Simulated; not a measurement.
# GaP: normal modes and further scans, part 2 of 2

This session takes GaP and sets out to get the zone-centre phonons and freeze in mode 4 at growing amplitude.

DFT PBE, scalar-relativistic, plane waves, PAW. The steps go on from the part before.

### 11 At x = 0.075 Å

Contents of input.yaml:

```yaml
crystal:
  lattice:
    - [0.0, 2.7525368124, 2.7525368124]
    - [2.7525368124, 0.0, 2.7525368124]
    - [2.7525368124, 2.7525368124, 0.0]
  atoms:
    - { symbol: Ga, position: [-0.0060522384, -0.0060522384, 0.0060522384] }
    - { symbol: P, position: [0.763623796, 0.763623796, 0.736376204] }
basis:
  ecutwfc: 420
kpoints:
  mp_grid: { grid: [8, 8, 8] }
hamiltonian:
  xc: pbe
scf:
  occupations: { method: gaussian, width: 0.05 }
output:
  forces: true
  stress: true
  eigenvalues: true
```

Launch:

```bash
dft run input.yaml --threads 2 --pin off --max-ram 5120MiB --backend cpu --events-out ev --progress --plain --runs-dir out
```

Standard output, shortened:

```text
Warning: RAYON_NUM_THREADS=2 ignored (pool sized by the plan → 2); use --threads N
[...]
Pseudopotentials: kind: paw
Pseudopotential: Ga, paw, valence charge 13, recommended cutoff 420 eV (normal), Ga.paw
Pseudopotential: P, paw, valence charge 5, recommended cutoff 420 eV (normal), P.paw
Functional definition: PBE
[...]
Crystal: 2 atoms, lattice volume = 41.709 Å³
Basis set: ecut = 420 eV, 869 PW (Γ), exchange–correlation on 54×54×54 points (8 copies of the dense FFT grid, shifted against one another)
Bands: 13, of which v1, the nominal top of the filled ones, is band 9 counted from 1 (8 counted from 0)
Symmetry: 4 space group operations
Space group: Imm2 (ITA 44), of the structure as read, at distance tolerance 3.5e-5 Å
k-points: 95 of 512 (time reversal used)
[...]
SCF iter   1: F=—  HF=-4539.503619 eV  |F-HF|=—  |Δ(HF+E_count)|=         —  Δρ=1.53e-3  dr2=1.30e-3  ethr=1.77e-3  ⟨swp⟩=6.3  Hψ=8130  notcnv=0
[...]
SCF iter   6: F=-4539.502630 eV  HF=-4539.502630 eV  |F-HF|=2.14e-8  |Δ(HF+E_count)|=   4.61e-7  Δρ=9.93e-6  dr2=2.48e-8  ethr=5.56e-10  ⟨swp⟩=7.0  Hψ=6649  notcnv=0
[...]
SCF converged after 6 iterations
Free energy (F): -4539.502630 eV
[...]
E sigma→0 (E₀):  -4539.502630 eV
Fermi energy:    7.584122 eV
[...]
--- Forces (eV/Å), atoms counted from 1 ---
  atom   1  Ga    -0.00000000    -0.00000000     1.00606612
  atom   2  P      0.00000000    -0.00000000    -1.00607422
[...]
--- Stress (GPa, compression-positive) ---
        0.565529       2.802812       0.000000
        2.802812       0.565529       0.000000
        0.000000       0.000000       0.119023
  P = ⅓ Tr σ = 0.4167 GPa (4.167 kbar)
--- Band table (eV; the first three rows and the last of 95) ---
  k-point 0: bands = ["-7.8084", "-7.8060", "-7.7827", "-7.7052", "-7.7039", "-5.5578", "6.3676", "6.7379", "7.0013", "8.2947", "10.4614", "10.5793", "10.8190"]
[...]
```

Wall time 2.6 s (2 threads of Intel Xeon Platinum 8488C (Sapphire Rapids), shared host); peak memory 0.4 GiB.

### 12 A further run, with the input changed

Changes to input.yaml since step 11:

```diff
@@ -16,5 +16,9 @@
   occupations: { method: gaussian, width: 0.05 }
+  max_iter: 75
 output:
   forces: true
+  eigenvalues: true
   stress: true
-  eigenvalues: true
+magnetization:
+  spin_polarized: true
+  initial_magnetization: 1
```

Launch:

```bash
dft run input.yaml --threads 2 --pin off --max-ram 5120MiB --backend cpu --events-out ev --progress --plain --runs-dir out
```

Standard output, shortened:

```text
Warning: RAYON_NUM_THREADS=2 ignored (pool sized by the plan → 2); use --threads N
[...]
[... 4 set-up lines as earlier in the session ...]
[...]
Crystal: 2 atoms, lattice volume = 41.709 Å³
Basis set: ecut = 420 eV, 869 PW (Γ), exchange–correlation on 54×54×54 points (8 copies of the dense FFT grid, shifted against one another)
Bands: 14, of which v1, the nominal top of the filled ones, is band 9 counted from 1 (8 counted from 0)
[... 2 set-up lines as earlier in the session ...]
Magnetic group: BNS 44.229 (UNI 327), of the structure as read, at distance tolerance 3.5e-5 Å
k-points: 95 of 512 (time reversal used)
[...]
Starting moments: Σ|m| = 1 μB on 2 of 2 sites
[...]
WARN: the starting moments were not kept: the SCF closed with an absolute magnetisation of 3.6e-6 μB, where they sum to 1 μB in size (2 sites). That is at most 0.1 of that sum. Measured as dr2_m measures the in/out step, that magnetisation stands 1.3e-12 eV from none, at or under the [...]
SCF converged after 15 iterations
Magnetization: 0.0000 μB (9.0000 up, 9.0000 down)
Absolute magnetization: 0.0000 μB (∫|ρ↑−ρ↓|, with the PAW one-centre terms)
Spin contamination: 0.0000 ħ² per cell (⟨S²⟩ above its minimum at these occupations)
Per-site moments (μB) at R_I (Å): [(-1.8877158842012832e-7, 0.958201864052286), (4.970482364839721e-7, 0.958201864052286)]
Free energy (F): -4539.502630 eV
[...]
E sigma→0 (E₀):  -4539.502630 eV
Fermi energy:    7.584105 eV
[...]
--- Forces (eV/Å), atoms counted from 1 ---
  atom   1  Ga    -0.00000000     0.00000000     1.00606447
  atom   2  P      0.00000000     0.00000000    -1.00606334
[...]
--- Stress (GPa, compression-positive) ---
        0.565811       2.802735       0.000000
        2.802735       0.565811       0.000000
        0.000000       0.000000       0.119325
  P = ⅓ Tr σ = 0.4170 GPa (4.170 kbar)
--- Band table (eV; the first three rows and the last of 190) ---
  k-point 0 ↑: bands = ["-7.8082", "-7.8057", "-7.7825", "-7.7050", "-7.7037", "-5.5578", "6.3676", "6.7379", "7.0013", "8.2947", "10.4615", "10.5793", "10.8190", "15.3663"]
[...]
```

It took 13 s on 2 threads of Intel Xeon Platinum 8488C (Sapphire Rapids), shared host; peak memory 0.44 GiB.

### 13 Checking the result

The program finished normally, with warnings (seeded moment not kept). Its log warns: «the starting moments were not kept: the SCF closed with an absolute magnetisation of 3.6e-6 μB, where they sum to 1 μB in size (2 sites) ...»

Look at the input: magnetization.spin_polarized is true; magnetization.initial_magnetization is 1. The risk: unrealistic starting moment. The run ends with a total moment of 0.00 μB. Here it did no harm, as the sound run's energy shows (within 1 meV an atom).

The way back: delete magnetization.spin_polarized and magnetization.initial_magnetization (the default then holds).

```
    run     ending  energy change  pressure (GPa)  gap (eV)  force (eV/Å)  cycles   time
step 11  converged              0             0.4      1.17          1.01       6  2.6 s
altered  converged   0.0 meV/atom             0.4      1.17          1.01      15   13 s
```

With the changed spin polarisation the energy stays within 0.5 meV/atom: no moment survives, so both runs end on the same non-magnetic state.

### 14 At x = 0.263 Å

Changes to input.yaml since step 11:

```diff
@@ -6,4 +6,4 @@
   atoms:
-    - { symbol: Ga, position: [-0.0060522384, -0.0060522384, 0.0060522384] }
-    - { symbol: P, position: [0.763623796, 0.763623796, 0.736376204] }
+    - { symbol: Ga, position: [-0.0211828342, -0.0211828342, 0.0211828342] }
+    - { symbol: P, position: [0.797683286, 0.797683286, 0.702316714] }
 basis:
@@ -20 +20,5 @@
   eigenvalues: true
+  write_density: true
+  write_potential: true
+  elf: true
+  volumetric_format: npy
```

Launch:

```bash
dft run input.yaml --threads 2 --pin off --max-ram 5120MiB --backend cpu --events-out ev --progress --plain --runs-dir out
```

Standard output, shortened:

```text
[...]
SCF converged after 6 iterations
Free energy (F): -4538.923234 eV
[...]
E sigma→0 (E₀):  -4538.923226 eV
Entropy (-TS):   -0.000017 eV (-0.008 meV/atom)
Fermi energy:    7.394310 eV
[...]
--- Forces (eV/Å), atoms counted from 1 ---
  atom   1  Ga    -0.00000000     0.00000000     3.13994356
  atom   2  P      0.00000000     0.00000000    -3.13995273
[...]
--- Stress (GPa, compression-positive) ---
        6.176943      10.134043      -0.000000
       10.134043       6.176943       0.000000
        0.000000       0.000000       0.964031
  P = ⅓ Tr σ = 4.4393 GPa (44.393 kbar)
--- Band table (eV; the first three rows and the last of 95) ---
  k-point 0: bands = ["-8.1694", "-8.0888", "-8.0008", "-7.9561", "-7.9470", "-5.5610", "5.3814", "6.9718", "7.3258", "8.2840", "10.3412", "10.5537", "11.5127"]
[...]
```

Run time: 2.9 s. Hardware: 2 threads of Intel Xeon Platinum 8488C (Sapphire Rapids), shared host; peak memory 0.4 GiB.

Axes a, b and c in the maps are those of this run's conventional cell (a, b, c = 3.893, 3.893, 5.505 Å).

Density in a lattice plane of the grid's cell (edges 3.89 and 5.51 Å, at 0.000 of the third edge), which holds Ga and P.

Ten even steps from '0' (0.02 e/Å³) to '9' (44.97 e/Å³):
```
2100000000000001
0000000000000000
0000000000000000
0000000000000000
0000000000000000
0000000000000000
0000000000000000
0000000000000000
0000000000000000
0000000000000000
0000000000000000
0000000000000000
0000000000000000
0000000000000000
0000000000000000
0000000000000000
0000000000000000
1100000000000001
8410000000000014
9510000000000015
```
Columns run along the first of these edges and rows up along the second, over one cell in 16 and 20 even steps from the bottom left corner. Atoms in the plane (fractional): Ga at (0.00, 0.02), P at (0.50, 0.20).

ELF in the same plane.

Values, 12 rows by 8 columns:
```
0.12 0.22 0.27 0.33 0.29 0.33 0.27 0.21
0.22 0.23 0.18 0.07 0.04 0.07 0.18 0.23
0.22 0.17 0.08 0.02 0.01 0.02 0.08 0.17
0.09 0.07 0.04 0.02 0.02 0.02 0.04 0.07
0.04 0.03 0.03 0.05 0.07 0.05 0.03 0.03
0.01 0.02 0.06 0.23 0.35 0.23 0.06 0.02
0.01 0.05 0.28 0.64 0.76 0.64 0.28 0.05
0.07 0.19 0.55 0.75 0.78 0.75 0.55 0.19
0.23 0.43 0.73 0.36 0.00 0.35 0.73 0.43
0.25 0.36 0.83 0.53 0.01 0.53 0.83 0.36
0.05 0.17 0.64 0.85 0.56 0.85 0.65 0.17
0.19 0.09 0.39 0.72 0.67 0.72 0.38 0.09
```
Columns run along the first of these edges and rows up along the second, over one cell in 8 and 12 even steps from the bottom left corner. Atoms in the plane (fractional): Ga at (0.00, 0.02), P at (0.50, 0.20).

Both are smooth fields of the valence electrons: close to the nuclei they are not physical.

Maxima of ELF outside the ion cores: 0.91 on the P–Ga line, 0.9 Å from P.

### 15 x = 0.188 Å

Contents of input.yaml:

```yaml
crystal:
  lattice:
    - [0.0, 2.7525368124, 2.7525368124]
    - [2.7525368124, 0.0, 2.7525368124]
    - [2.7525368124, 2.7525368124, 0.0]
  atoms:
    - { symbol: Ga, position: [-0.0151305959, -0.0151305959, 0.0151305959] }
    - { symbol: P, position: [0.78405949, 0.78405949, 0.71594051] }
basis:
  ecutwfc: 420
kpoints:
  mp_grid: { grid: [8, 8, 8] }
hamiltonian:
  xc: pbe
scf:
  occupations: { method: gaussian, width: 0.05 }
output:
  forces: true
  stress: true
  eigenvalues: true
```

Launch:

```bash
dft run input.yaml --threads 2 --pin off --max-ram 5120MiB --backend cpu --events-out ev --progress --plain --runs-dir out
```

Standard output, shortened:

```text
[...]
SCF converged after 7 iterations
Free energy (F): -4539.223982 eV
[...]
E sigma→0 (E₀):  -4539.223982 eV
Fermi energy:    7.516079 eV
[...]
--- Forces (eV/Å), atoms counted from 1 ---
  atom   1  Ga    -0.00000000     0.00000000     2.38561615
  atom   2  P      0.00000000     0.00000000    -2.38560153
[...]
--- Stress (GPa, compression-positive) ---
        3.248963       7.125762       0.000000
        7.125762       3.248963       0.000000
       -0.000000       0.000000       0.521621
  P = ⅓ Tr σ = 2.3398 GPa (23.398 kbar)
--- Band table (eV; the first three rows and the last of 95) ---
  k-point 0: bands = ["-7.9819", "-7.9495", "-7.8859", "-7.8287", "-7.8222", "-5.5596", "5.7863", "6.8560", "7.2710", "8.2875", "10.4305", "10.4550", "11.2184"]
[...]
```

It took 3.1 s on 2 threads of Intel Xeon Platinum 8488C (Sapphire Rapids), shared host; peak memory 0.39 GiB.

### 16 Changing settings: occupations.method tetrahedron_uncorrected, preconditioner kerker_dos, width left out

Changes to input.yaml since step 15:

```diff
@@ -15,6 +15,7 @@
 scf:
-  occupations: { method: gaussian, width: 0.05 }
+  occupations: { method: tetrahedron_uncorrected }
+  mixing: { preconditioner: kerker_dos }
 output:
   forces: true
+  eigenvalues: true
   stress: true
-  eigenvalues: true
```

Launch:

```bash
dft run input.yaml --threads 2 --pin off --max-ram 5120MiB --backend cpu --events-out ev --progress --plain --runs-dir out
```

Standard output, shortened:

```text
Warning: RAYON_NUM_THREADS=2 ignored (pool sized by the plan → 2); use --threads N
[...]
[... 4 set-up lines as earlier in the session ...]
[...]
Crystal: 2 atoms, lattice volume = 41.709 Å³
Basis set: ecut = 420 eV, 869 PW (Γ), exchange–correlation on 54×54×54 points (8 copies of the dense FFT grid, shifted against one another)
Bands: 13, of which v1, the nominal top of the filled ones, is band 9 counted from 1 (8 counted from 0)
[... 2 set-up lines as earlier in the session ...]
k-points: 95 of 512 (time reversal used)
[...]
SCF iter   1: F=—  HF=-4539.225195 eV  |F-HF|=—  |Δ(HF+E_count)|=         —  Δρ=1.45e-3  dr2=8.85e-4  ethr=1.77e-3  ⟨swp⟩=6.4  Hψ=8430  notcnv=0
[...]
SCF iter   7: F=-4539.223982 eV  HF=-4539.223982 eV  |F-HF|=2.22e-9  |Δ(HF+E_count)|=   4.47e-7  Δρ=1.91e-5  dr2=7.05e-8  ethr=5.56e-10  ⟨swp⟩=5.0  Hψ=4450  notcnv=0
[...]
SCF converged after 7 iterations
Free energy (F): -4539.223982 eV
[...]
E sigma→0 (E₀):  -4539.223982 eV
Fermi energy:    7.271101 eV
[...]
--- Forces (eV/Å), atoms counted from 1 ---
  atom   1  Ga    -0.00000000     0.00000000     2.38550790
  atom   2  P      0.00000000     0.00000000    -2.38554011
[...]
--- Stress (GPa, compression-positive) ---
        3.248428       7.125346       0.000000
        7.125346       3.248428       0.000000
       -0.000000       0.000000       0.521341
  P = ⅓ Tr σ = 2.3394 GPa (23.394 kbar)
--- Band table (eV; the first three rows and the last of 95) ---
  k-point 0: bands = ["-7.9813", "-7.9488", "-7.8852", "-7.8280", "-7.8215", "-5.5595", "5.7864", "6.8561", "7.2711", "8.2876", "10.4306", "10.4551", "11.2184"]
[...]
```

Wall time 2.5 s (2 threads of Intel Xeon Platinum 8488C (Sapphire Rapids), shared host); peak memory 0.39 GiB.

```
    run     ending       energy change  pressure (GPa)  gap (eV)  force (eV/Å)  cycles   time
step 15  converged                   0             2.3      0.49          2.39       7  3.1 s
variant  converged  0.0 meV/atom (σ→0)             2.3      0.49          2.39       7  2.5 s
```

Changing the smearing and mixing leaves the energy as it was (0.0 meV/atom).

### 17 At x = 0.113 Å

Changes to input.yaml since step 15:

```diff
@@ -6,4 +6,4 @@
   atoms:
-    - { symbol: Ga, position: [-0.0151305959, -0.0151305959, 0.0151305959] }
-    - { symbol: P, position: [0.78405949, 0.78405949, 0.71594051] }
+    - { symbol: Ga, position: [-0.0090783575, -0.0090783575, 0.0090783575] }
+    - { symbol: P, position: [0.770435694, 0.770435694, 0.729564306] }
 basis:
```

Launch:

```bash
dft run input.yaml --threads 2 --pin off --max-ram 5120MiB --backend cpu --events-out ev --progress --plain --runs-dir out
```

Standard output, shortened:

```text
[...]
SCF converged after 6 iterations
Free energy (F): -4539.434944 eV
[...]
E sigma→0 (E₀):  -4539.434944 eV
Fermi energy:    7.586178 eV
[...]
--- Forces (eV/Å), atoms counted from 1 ---
  atom   1  Ga    -0.00000000    -0.00000000     1.49035227
  atom   2  P      0.00000000    -0.00000000    -1.49036360
[...]
--- Stress (GPa, compression-positive) ---
        1.214668       4.222460       0.000000
        4.222460       1.214668       0.000000
       -0.000000       0.000000       0.215535
  P = ⅓ Tr σ = 0.8816 GPa (8.816 kbar)
--- Band table (eV; the first three rows and the last of 95) ---
  k-point 0: bands = ["-7.8490", "-7.8450", "-7.8065", "-7.7358", "-7.7330", "-5.5582", "6.1798", "6.7674", "7.1154", "8.2927", "10.4236", "10.5476", "10.9440"]
[...]
```

It took 2.7 s on 2 threads of Intel Xeon Platinum 8488C (Sapphire Rapids), shared host; peak memory 0.4 GiB.

### 18 A run with other settings

Contents of input.yaml:

```yaml
crystal:
  lattice:
    - [0.0, 2.7525368124, 2.7525368124]
    - [2.7525368124, 0.0, 2.7525368124]
    - [2.7525368124, 2.7525368124, 0.0]
  atoms:
    - { symbol: Ga, position: [-0.0090783575, -0.0090783575, 0.0090783575], spin: 2.0 }
    - { symbol: P, position: [0.770435694, 0.770435694, 0.729564306] }
basis:
  ecutwfc: 420
kpoints:
  mp_grid: { grid: [8, 8, 8] }
hamiltonian:
  xc: pbe
scf:
  occupations: { method: gaussian, width: 0.05 }
  max_iter: 75
output:
  forces: true
  eigenvalues: true
  stress: true
```

Launch:

```bash
dft run input.yaml --threads 2 --pin off --max-ram 5120MiB --backend cpu --events-out ev --progress --plain --runs-dir out
```

Standard output:

```text
Error: inconsistent input (magnetization.spin_polarized): false but per-atom `spin:`, `per_species`, `initial_magnetization`, `magnetic_field`, or `spin_locking` is set
```

It took 0.03 s on 2 threads of Intel Xeon Platinum 8488C (Sapphire Rapids), shared host; peak memory 0.039 GiB.

### 19 Reading the log

Nothing was computed: the input was turned down at the start. It says: «inconsistent input (magnetization.spin_polarized): false but per-atom `spin:`, `per_species`, `initial_magnetization`, `magnetic_field`, or `spin_locking` is set»

The atoms carry spins in the input while the run has one spin channel.

Remedy: switch spin polarisation on, or remove the moments.

### 20 x = 0.037 Å

Changes to input.yaml since step 17:

```diff
@@ -6,4 +6,4 @@
   atoms:
-    - { symbol: Ga, position: [-0.0090783575, -0.0090783575, 0.0090783575] }
-    - { symbol: P, position: [0.770435694, 0.770435694, 0.729564306] }
+    - { symbol: Ga, position: [-0.0030261192, -0.0030261192, 0.0030261192] }
+    - { symbol: P, position: [0.756811898, 0.756811898, 0.743188102] }
 basis:
```

Launch:

```bash
dft run input.yaml --threads 2 --pin off --max-ram 5120MiB --backend cpu --events-out ev --progress --plain --runs-dir out
```

Standard output, shortened:

```text
Warning: RAYON_NUM_THREADS=2 ignored (pool sized by the plan → 2); use --threads N
[...]
[... 4 set-up lines as earlier in the session ...]
[...]
Crystal: 2 atoms, lattice volume = 41.709 Å³
Basis set: ecut = 420 eV, 869 PW (Γ), exchange–correlation on 54×54×54 points (8 copies of the dense FFT grid, shifted against one another)
Bands: 13, of which v1, the nominal top of the filled ones, is band 9 counted from 1 (8 counted from 0)
[... 2 set-up lines as earlier in the session ...]
k-points: 95 of 512 (time reversal used)
[...]
SCF iter   1: F=—  HF=-4539.544576 eV  |F-HF|=—  |Δ(HF+E_count)|=         —  Δρ=1.55e-3  dr2=1.39e-3  ethr=1.77e-3  ⟨swp⟩=6.3  Hψ=8091  notcnv=0
[...]
SCF iter   6: F=-4539.543648 eV  HF=-4539.543648 eV  |F-HF|=2.11e-8  |Δ(HF+E_count)|=   4.27e-7  Δρ=9.77e-6  dr2=2.39e-8  ethr=5.56e-10  ⟨swp⟩=7.0  Hψ=6687  notcnv=0
[...]
SCF converged after 6 iterations
Free energy (F): -4539.543648 eV
[...]
E sigma→0 (E₀):  -4539.543648 eV
Fermi energy:    7.549203 eV
[...]
--- Forces (eV/Å), atoms counted from 1 ---
  atom   1  Ga    -0.00000000    -0.00000000     0.50680807
  atom   2  P      0.00000000     0.00000000    -0.50681193
[...]
--- Stress (GPa, compression-positive) ---
        0.172983       1.397635      -0.000000
        1.397635       0.172983       0.000000
       -0.000000       0.000000       0.060985
  P = ⅓ Tr σ = 0.1357 GPa (1.357 kbar)
--- Band table (eV; the first three rows and the last of 95) ---
  k-point 0: bands = ["-7.7837", "-7.7798", "-7.7708", "-7.6866", "-7.6862", "-5.5575", "6.5465", "6.7198", "6.8664", "8.2961", "10.5232", "10.5990", "10.7053"]
[...]
```

Wall time 2.2 s (2 threads of Intel Xeon Platinum 8488C (Sapphire Rapids), shared host); peak memory 0.4 GiB.

### 21 Results of the scan

The scan, with free energies counted from the undisturbed cell:

```
 x (Å)  ΔE (meV/cell)  force along the mode (eV/Å)  pressure (GPa)  gap on the mesh (eV)
-0.300          812.7                        4.974             5.7                  0.00
-0.150          215.8                        2.820             1.5                  0.70
 0.000            0.0                        0.000             0.0                  1.58
 0.037           13.7                       -0.732             0.1                  1.37
 0.075           54.8                       -1.453             0.4                  1.17
 0.113          122.4                       -2.152             0.9                  0.94
 0.188          333.4                       -3.445             2.3                  0.49
 0.225          473.6                       -4.020             3.3                  0.30
 0.263          634.2                       -4.535             4.4                  0.14
```

Not run, since symmetry makes them alike: 0.300 repeats -0.300, -0.225 repeats 0.225, 0.150 repeats -0.150, -0.075 repeats 0.075. Energy, pressure and gap are the same there.

Where the gap reads zero, the mesh chosen for the insulator is on the coarse side.

### 22 What came out

What follows sums up all 2 parts.

| quantity | value |
| --- | --- |
| modes | 6 from 0 to 345 cm⁻¹ |
| harmonic wavenumber of the mode (freezing in a mode) | 345 cm⁻¹ |
| the same from the force at an amplitude of 0.037 Å (freezing in a mode) | 344 cm⁻¹ |
| step 6, run with occupations.method cold, occupations.width 0.025 (against step 5) | 0.0 meV/atom |
| step 8, run with mp_grid.shift [0.5, 0.5, 0.5], dr2_threshold 1.0e-05 (against step 7) | -1.3 meV/atom; the gap on the mesh goes from 0.30 to 0.68 eV |
| step 10, run with mixing.algorithm broyden, mixing.beta 0.05 (against step 9) | 0.0 meV/atom |
| step 12, run with spin_polarized true, initial_magnetization 1 (against step 11) | converged, 15 SCF cycles |
| step 16, run with occupations.method tetrahedron_uncorrected, preconditioner kerker_dos, width left out (against step 15) | 0.0 meV/atom |
| step 18, run with starting moments (against step 17) | refused |

Normal modes: the cell is stable against its own zone-centre modes, which says nothing of other wave vectors. Freezing in a mode: the force at the smallest amplitude gives 344 cm⁻¹ against 345 cm⁻¹ from the phonon run, so the curve is close to a parabola there. The undisturbed cell stays the lowest of the sampled points. The gap on the mesh, 1.58 eV at the start, reads zero at x = -0.300.
